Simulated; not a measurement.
# Al2O3: the cost of one run

Method: DFT LDA, scalar-relativistic, plane waves, PAW.

16 further runs of the same task are left out: 16 set aside as unsound or not needed. Runs told in other sessions of the task aren't counted.

**1. The structure to begin with**

The structure is trigonal, space group R-3 (No. 148). Conventional cell: a = 4.771 Å, b = 4.771 Å, c = 13.293 Å, α = 90.00°, β = 90.00°, γ = 120.00°. Al (site symmetry -3) has 6 O at 1.90 Å in its first shell of neighbours. Around Al (site symmetry 3) lie 6 O at 1.82 to 1.99 Å. O (site symmetry 1) is surrounded by 4 Al at 1.82 to 1.99 Å.

As a file:

```
CELL_PARAMETERS angstrom
2.38540 1.37721 4.43102
-2.38540 1.37721 4.43102
0.00000 -2.75443 4.43102
ATOMIC_POSITIONS crystal
Al 0.00000 0.00000 0.00000
Al 0.50000 0.50000 0.50000
Al 0.69356 0.69356 0.69356
Al 0.30644 0.30644 0.30644
O 0.39547 0.10873 0.72082
O 0.89127 0.27918 0.60453
O 0.27918 0.60453 0.89127
O 0.72082 0.39547 0.10873
O 0.10873 0.72082 0.39547
O 0.60453 0.89127 0.27918
```

It goes back to an entry of the Materials Project, which need not be the stable form.

This cell was relaxed beforehand with the same method: volume 8.73 Å³/atom, gap on the mesh 6.18 eV.

**2. What is varied**

The energy is mapped over the lattice constants a and c of the conventional cell.

The axes are (1) lattice constant a (and b): 7 values from 4.628 to 4.914 Å; (2) lattice constant c: 7 values from 11.70 to 14.89 Å.

Nothing else is relaxed (fractional coordinates fixed). Energies count from the relaxed crystal. Points are written as (first, second).

**3. The run at (4.914 Å, 11.70 Å)**

File input.yaml:

```yaml
crystal:
  lattice:
    - [2.45695, 1.4185207439, 3.8993]
    - [-2.45695, 1.4185207439, 3.8993]
    - [0.0, -2.8370414877, 3.8993]
  atoms:
    - { symbol: Al, position: [0.0, 0.0, 0.0] }
    - { symbol: Al, position: [0.5, 0.5, 0.5] }
    - { symbol: Al, position: [0.6935566717, 0.6935566717, 0.6935566717] }
    - { symbol: Al, position: [0.3064433283, 0.3064433283, 0.3064433283] }
    - { symbol: O, position: [0.3954650873, 0.1087328696, 0.7208154607] }
    - { symbol: O, position: [0.8912671304, 0.2791845393, 0.6045349127] }
    - { symbol: O, position: [0.2791845393, 0.6045349127, 0.8912671304] }
    - { symbol: O, position: [0.7208154607, 0.3954650873, 0.1087328696] }
    - { symbol: O, position: [0.1087328696, 0.7208154607, 0.3954650873] }
    - { symbol: O, position: [0.6045349127, 0.8912671304, 0.2791845393] }
basis:
  ecutwfc: 520.0
kpoints:
  mp_grid: { grid: [6, 6, 6] }
hamiltonian:
  xc: lda
  pseudopotentials: { kind: paw, paw: { folder: soft_1 } }
scf:
  occupations: { method: gaussian, width: 0.05 }
output:
  forces: true
  stress: true
  eigenvalues: true
```

Launch:

```console
$ dft run input.yaml --threads 2 --pin off --max-ram 4096MiB --backend cpu --events-out ev --progress --plain --runs-dir out
```

**Question.** How long does this run take on 2 threads of Arm Neoverse N1, shared host, and how much memory does it need?

About 9 s, with a peak of 0.39 GiB.
